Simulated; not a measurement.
# CH₆FNOSi: one molecule under many settings, part 2 of 2

Gaussian basis; the settings change from run to run.

## (6) rPW86-PBE/cc-pVTZ

This run has charge -1, multiplicity 2, D3(BJ) dispersion.

File in.yaml:

```yaml
crystal:
  periodic: [false, false, false]
  atoms:
    - {symbol: N, position_ang: [-0.290793, 1.302366, -1.257793]}
    - {symbol: C, position_ang: [-0.687969, -0.009613, -0.899061]}
    - {symbol: O, position_ang: [-0.684923, -0.280285, 0.512027]}
    - {symbol: Si, position_ang: [0.594921, -0.831038, 1.343160]}
    - {symbol: F, position_ang: [1.747444, 0.278973, 1.410151]}
    - {symbol: H, position_ang: [-0.884656, 2.002148, -0.833465]}
    - {symbol: H, position_ang: [0.668912, 1.496190, -1.004016]}
    - {symbol: H, position_ang: [-0.036497, -0.731516, -1.403969]}
    - {symbol: H, position_ang: [-1.714173, -0.178982, -1.227695]}
    - {symbol: H, position_ang: [1.207735, -1.997282, 0.661053]}
    - {symbol: H, position_ang: [0.145300, -1.108064, 2.720307]}
basis:
  gaussian: {orbitals: cc-pVTZ}
total_charge: -1
magnetization: {spin_polarized: true, initial_magnetization: 1}
hamiltonian: {xc: {name: rPW86-PBE}, dispersion: d3bj}
output: {forces: true}
```

Command:

```console
$ dft run in.yaml --threads 4 --pin off --events-out ev --progress --plain --max-ram 10444MiB
```

Output (excerpt; [...] marks lines left out):

```text
Functional definition: rPW86-PBE
  name "rPW86-PBE"
  cite "Murray, Lee & Langreth, J. Chem. Theory Comput. 5, 2754 (2009) doi:10.1021/ct900365q"
  cite "Perdew, Burke & Ernzerhof, Phys. Rev. Lett. 77, 3865 (1996) doi:10.1103/PhysRevLett.77.3865"
  parent pbe
[...]
1287 factors; their error is unknown
[...]
mean field -15291.74228079 eV, -561.9611637039 hartree, gradient 2.2e-6 eV, S^2 0.750988; 5 other end points of the search recorded, 0 dependent functions left out
[...]
reference -15291.74240882 eV, -561.9611684089 hartree; 26, 25 occupied and 212, 213 virtual orbitals, 1287 factors
Total energy: -15291.94696701 eV, -561.9686857836 hartree
Atom 0 at    -0.290793     1.302366    -1.257793 Å, force    -0.208701     0.058962    -1.015480 eV/Å
Atom 1 at    -0.687969    -0.009613    -0.899061 Å, force     0.033415    -0.147144    -0.539527 eV/Å
Atom 2 at    -0.684923    -0.280285     0.512027 Å, force    -1.393029    -0.103247     0.361331 eV/Å
Atom 3 at     0.594921    -0.831038     1.343160 Å, force    -0.065850    -1.476302    -0.230420 eV/Å
Atom 4 at     1.747444     0.278973     1.410151 Å, force     1.388789     1.113673     0.548514 eV/Å
Atom 5 at    -0.884656     2.002148    -0.833465 Å, force    -0.579574     0.540264     0.355231 eV/Å
Atom 6 at     0.668912     1.496190    -1.004016 Å, force     0.829589    -0.037871     0.231131 eV/Å
Atom 7 at    -0.036497    -0.731516    -1.403969 Å, force     0.220556    -0.045489    -0.039138 eV/Å
Atom 8 at    -1.714173    -0.178982    -1.227695 Å, force    -0.349454     0.099195    -0.094012 eV/Å
Atom 9 at     1.207735    -1.997282     0.661053 Å, force     0.127113    -0.243642    -0.065688 eV/Å
Atom 10 at     0.145300    -1.108064     2.720307 Å, force    -0.002853     0.241601     0.488058 eV/Å
Dipole moment:     0.014656    -0.280946     0.236278 e Å
```

Run time: 19 s. Hardware: 4 threads of Arm Neoverse V2, shared host; peak memory 0.83 GiB.

Largest force 1.863 eV/Å, ⟨S²⟩ 0.751.

## (7) B3LYP5/def2-SVP

Options: the search for lower states set to off.

in.yaml: that of step 6 with these lines changed.

```diff
@@ -15,6 +15,4 @@
 basis:
-  gaussian: {orbitals: cc-pVTZ}
-total_charge: -1
-magnetization: {spin_polarized: true, initial_magnetization: 1}
-hamiltonian: {xc: {name: rPW86-PBE}, dispersion: d3bj}
-output: {forces: true}
+  gaussian: {orbitals: def2-SVP}
+hamiltonian: {xc: {name: B3LYP5}}
+scf: {lower_state_search: off}
```

Launched as before.

Output (excerpt; [...] marks lines left out):

```text
Functional definition: B3LYP5
  name "B3LYP5"
  cite "Stephens, Devlin, Chabalowski & Frisch, J. Phys. Chem. 98, 11623 (1994) doi:10.1021/j100096a001"
  cite "Becke, Phys. Rev. A 38, 3098 (1988) doi:10.1103/PhysRevA.38.3098"
  cite "Lee, Yang & Parr, Phys. Rev. B 37, 785 (1988) doi:10.1103/PhysRevB.37.785"
  cite "Vosko, Wilk & Nusair, Can. J. Phys. 58, 1200 (1980) doi:10.1139/p80-159"
[...]
1165 factors; their error is unknown
[...]
mean field -15256.03556009 eV, -560.6489659211 hartree, gradient 3.8e-6 eV, S^2 0.000000; 0 other end points of the search recorded, 0 dependent functions left out
reference -15256.03581003 eV, -560.6489751059 hartree; 25, 25 occupied and 79, 79 virtual orbitals, 1165 factors
Total energy: -15256.03581003 eV, -560.6489751059 hartree
Checks for a lower state left out: stability, starts, cluster_reference, orbital_swaps, neighbouring_geometries, increment
```

Run time: 0.6 s. Hardware: 4 threads of Arm Neoverse V2, shared host.

## (8) HSE06/def2-SVPD

Options: D3(BJ) dispersion.

in.yaml: that of step 7 with these lines changed.

```diff
@@ -15,4 +15,3 @@
 basis:
-  gaussian: {orbitals: def2-SVP}
-hamiltonian: {xc: {name: B3LYP5}}
-scf: {lower_state_search: off}
+  gaussian: {orbitals: def2-SVPD}
+hamiltonian: {xc: {name: HSE06}, dispersion: d3bj}
```

Same command.

Output (excerpt; [...] marks lines left out):

```text
Functional definition: HSE06
  name "HSE06"
  cite "Heyd, Scuseria & Ernzerhof, J. Chem. Phys. 118, 8207 (2003) doi:10.1063/1.1564060"
  cite "Krukau, Vydrov, Izmaylov & Scuseria, J. Chem. Phys. 125, 224106 (2006) doi:10.1063/1.2404663"
  cite "Heyd & Scuseria, J. Chem. Phys. 120, 7274 (2004) doi:10.1063/1.1668634"
  cite "Ernzerhof & Perdew, J. Chem. Phys. 109, 3313 (1998) doi:10.1063/1.476928"
  cite "Perdew, Burke & Ernzerhof, Phys. Rev. Lett. 77, 3865 (1996) doi:10.1103/PhysRevLett.77.3865"
  parent pbe
[...]
  # The whole range is PBE's own exchange, as in plane waves. The composition of these papers is wPBEh.
[...]
1343 factors; their error is unknown
180 factors; integrals over basis functions are off by at most 4.2e-7 eV
[...]
mean field -15249.65320857 eV, -560.4144188288 hartree, gradient 2.4e-5 eV, S^2 0.000000; 0 other end points of the search recorded, 0 dependent functions left out
reference -15249.65325710 eV, -560.4144206121 hartree; 25, 25 occupied and 133, 133 virtual orbitals, 1343 factors
Total energy: -15249.78499503 eV, -560.4192618920 hartree
```

Wall time 1.7 s (4 threads of Arm Neoverse V2, shared host).

## (9) BHLYP/def2-TZVPP

in.yaml: that of step 8 with these lines changed.

```diff
@@ -15,3 +15,4 @@
 basis:
-  gaussian: {orbitals: def2-SVPD}
-hamiltonian: {xc: {name: HSE06}, dispersion: d3bj}
+  gaussian: {orbitals: def2-TZVPP}
+hamiltonian: {xc: {name: BHLYP}}
+output: {forces: true}
```

Launched as before.

Output (excerpt; [...] marks lines left out):

```text
Functional definition: BHLYP
  name "BHLYP"
  cite "Becke, J. Chem. Phys. 98, 1372 (1993) doi:10.1063/1.464304"
  cite "Becke, Phys. Rev. A 38, 3098 (1988) doi:10.1103/PhysRevA.38.3098"
  cite "Lee, Yang & Parr, Phys. Rev. B 37, 785 (1988) doi:10.1103/PhysRevB.37.785"
[...]
1406 factors; their error is unknown
[...]
mean field -15269.21689552 eV, -561.1333710636 hartree, gradient 3.0e-5 eV, S^2 0.000000; 0 other end points of the search recorded, 0 dependent functions left out
[...]
reference -15269.21706962 eV, -561.1333774617 hartree; 25, 25 occupied and 225, 225 virtual orbitals, 1406 factors
Total energy: -15269.21706962 eV, -561.1333774617 hartree
Atom 0 at    -0.290793     1.302366    -1.257793 Å, force     0.117462     0.242131     0.339012 eV/Å
Atom 1 at    -0.687969    -0.009613    -0.899061 Å, force    -0.177109    -0.262986    -0.070131 eV/Å
Atom 2 at    -0.684923    -0.280285     0.512027 Å, force     0.441366    -0.058084    -0.145303 eV/Å
Atom 3 at     0.594921    -0.831038     1.343160 Å, force    -0.027501     0.127611     0.023044 eV/Å
Atom 4 at     1.747444     0.278973     1.410151 Å, force    -0.335852    -0.301882    -0.036409 eV/Å
Atom 5 at    -0.884656     2.002148    -0.833465 Å, force     0.248012    -0.271669    -0.173006 eV/Å
Atom 6 at     0.668912     1.496190    -1.004016 Å, force    -0.388687    -0.055272    -0.104146 eV/Å
Atom 7 at    -0.036497    -0.731516    -1.403969 Å, force    -0.217419     0.239196     0.181249 eV/Å
Atom 8 at    -1.714173    -0.178982    -1.227695 Å, force     0.348886     0.055721     0.112191 eV/Å
Atom 9 at     1.207735    -1.997282     0.661053 Å, force    -0.127436     0.240914     0.150185 eV/Å
Atom 10 at     0.145300    -1.108064     2.720307 Å, force     0.118277     0.044320    -0.276687 eV/Å
Dipole moment:    -0.098954    -0.096437    -0.047462 e Å
```

It took 3.6 s on 4 threads of Arm Neoverse V2, shared host; peak memory 0.71 GiB.

Largest force 0.468 eV/Å, dipole 0.70 D.

## (10) PBE-QIDH/ANO-RCC-VTZP

Options: high accuracy, the search for lower states set to light.

in.yaml: that of step 9 with these lines changed.

```diff
@@ -15,4 +15,6 @@
 basis:
-  gaussian: {orbitals: def2-TZVPP}
-hamiltonian: {xc: {name: BHLYP}}
+  gaussian: {orbitals: ANO-RCC-VTZP}
+hamiltonian: {xc: {name: PBE-QIDH}}
+accuracy: high
+scf: {lower_state_search: light}
 output: {forces: true}
```

Launched as before.

Output (excerpt; [...] marks lines left out):

```text
Functional definition: PBE-QIDH
  name "PBE-QIDH"
  cite "Brémond, Sancho-García, Pérez-Jiménez & Adamo, J. Chem. Phys. 141, 031101 (2014) doi:10.1063/1.4890314"
  cite "Perdew, Burke & Ernzerhof, Phys. Rev. Lett. 77, 3865 (1996) doi:10.1103/PhysRevLett.77.3865"
[...]
4621 factors; integrals over basis functions are off by at most 3.4e-9 eV
[...]
mean field -15270.00130932 eV, -561.1621977387 hartree, gradient 7.6e-8 eV, S^2 0.000000; 0 other end points of the search recorded, 0 dependent functions left out
9 core orbitals not correlated: weight in the atoms' cores, before any rotation towards them, 1.000 or more for the frozen orbitals, at most 0.000 for the correlated occupied ones
reference -15270.00131155 eV, -561.1621978208 hartree; 16, 16 occupied and 213, 213 virtual orbitals, 4621 factors
second order -30.49421787 eV of doubles, -0.00000000 eV of singles
[...]
Atom 1 at    -0.687969    -0.009613    -0.899061 Å, force    -0.046026    -0.130310     0.025962 eV/Å
Atom 2 at    -0.684923    -0.280285     0.512027 Å, force     0.034954     0.067712    -0.225022 eV/Å
Atom 3 at     0.594921    -0.831038     1.343160 Å, force     0.039370    -0.122760     0.066111 eV/Å
Atom 4 at     1.747444     0.278973     1.410151 Å, force    -0.076400    -0.057823    -0.013375 eV/Å
Atom 5 at    -0.884656     2.002148    -0.833465 Å, force     0.151331    -0.187762    -0.087708 eV/Å
Atom 6 at     0.668912     1.496190    -1.004016 Å, force    -0.244458    -0.051297    -0.038986 eV/Å
Atom 7 at    -0.036497    -0.731516    -1.403969 Å, force    -0.117557     0.150739     0.115629 eV/Å
Atom 8 at    -1.714173    -0.178982    -1.227695 Å, force     0.218233     0.045382     0.087191 eV/Å
Atom 9 at     1.207735    -1.997282     0.661053 Å, force    -0.080278     0.152242     0.088113 eV/Å
Atom 10 at     0.145300    -1.108064     2.720307 Å, force     0.066739     0.034357    -0.184311 eV/Å
Dipole moment:    -0.098477    -0.092316    -0.054158 e Å
```

It took 3.7 min on 4 threads of Arm Neoverse V2, shared host; peak memory 2.3 GiB.

Largest force 0.257 eV/Å, dipole 0.70 D.

## (11) The runs in one table

| level | charge | multiplicity | geometry | functions | energy (eV) | time |
| --- | --- | --- | --- | --- | --- | --- |
| wB97/def2-mTZVP | 0 | 1 | relaxed | 121 | -15270.310 | 2 s |
| RPBE/def2-mTZVP | 0 | 1 | relaxed | 121 | -15271.268 | 1.1 s |
| r2SCAN0/STO-3G | 0 | 1 | shaken, point charge | 35 | -15068.187 | 0.75 s |
| BHLYP/pcseg-2 | 0 | 1 | shaken, point charge | 238 | -15268.886 | 13 s |
| rPW86-PBE/cc-pVTZ | -1 | 2 | relaxed | 238 | -15291.947 | 19 s |
| B3LYP5/def2-SVP | 0 | 1 | relaxed | 104 | -15256.036 | 0.6 s |
| HSE06/def2-SVPD | 0 | 1 | relaxed | 158 | -15249.785 | 1.7 s |
| BHLYP/def2-TZVPP | 0 | 1 | relaxed | 250 | -15269.217 | 3.6 s |
| PBE-QIDH/ANO-RCC-VTZP | 0 | 1 | relaxed | 238 | -15280.166 | 3.7 min |

## (12) What came out

This closing draws on all 2 parts.

```
                                         quantity                           value
                                             runs                               9
                                         quickest          B3LYP5/def2-SVP, 0.6 s
                                          slowest  PBE-QIDH/ANO-RCC-VTZP, 3.7 min
spread of total energies, same state and geometry                         30.4 eV
                  dipole, same state and geometry                  0.56 to 0.70 D
```

In words: Run time spans a factor of 366, from B3LYP5/def2-SVP to PBE-QIDH/ANO-RCC-VTZP. The jobs differ in tasks and options as well as level. The totals spread over 30 eV; they can't be compared across methods or bases. Some of these runs are scalar-relativistic and others not, which shifts the totals of all-electron atoms past neon by several eV an atom and more; core potentials, where a basis has them, take the core out of the total altogether. At the PBE0-D4/def2-TZVP geometry and in the same state, the sound runs without point charges leave forces up to 1.21 eV/Å (RPBE/def2-mTZVP). At that geometry and state the dipole changes by 25 % between the lowest and highest value.
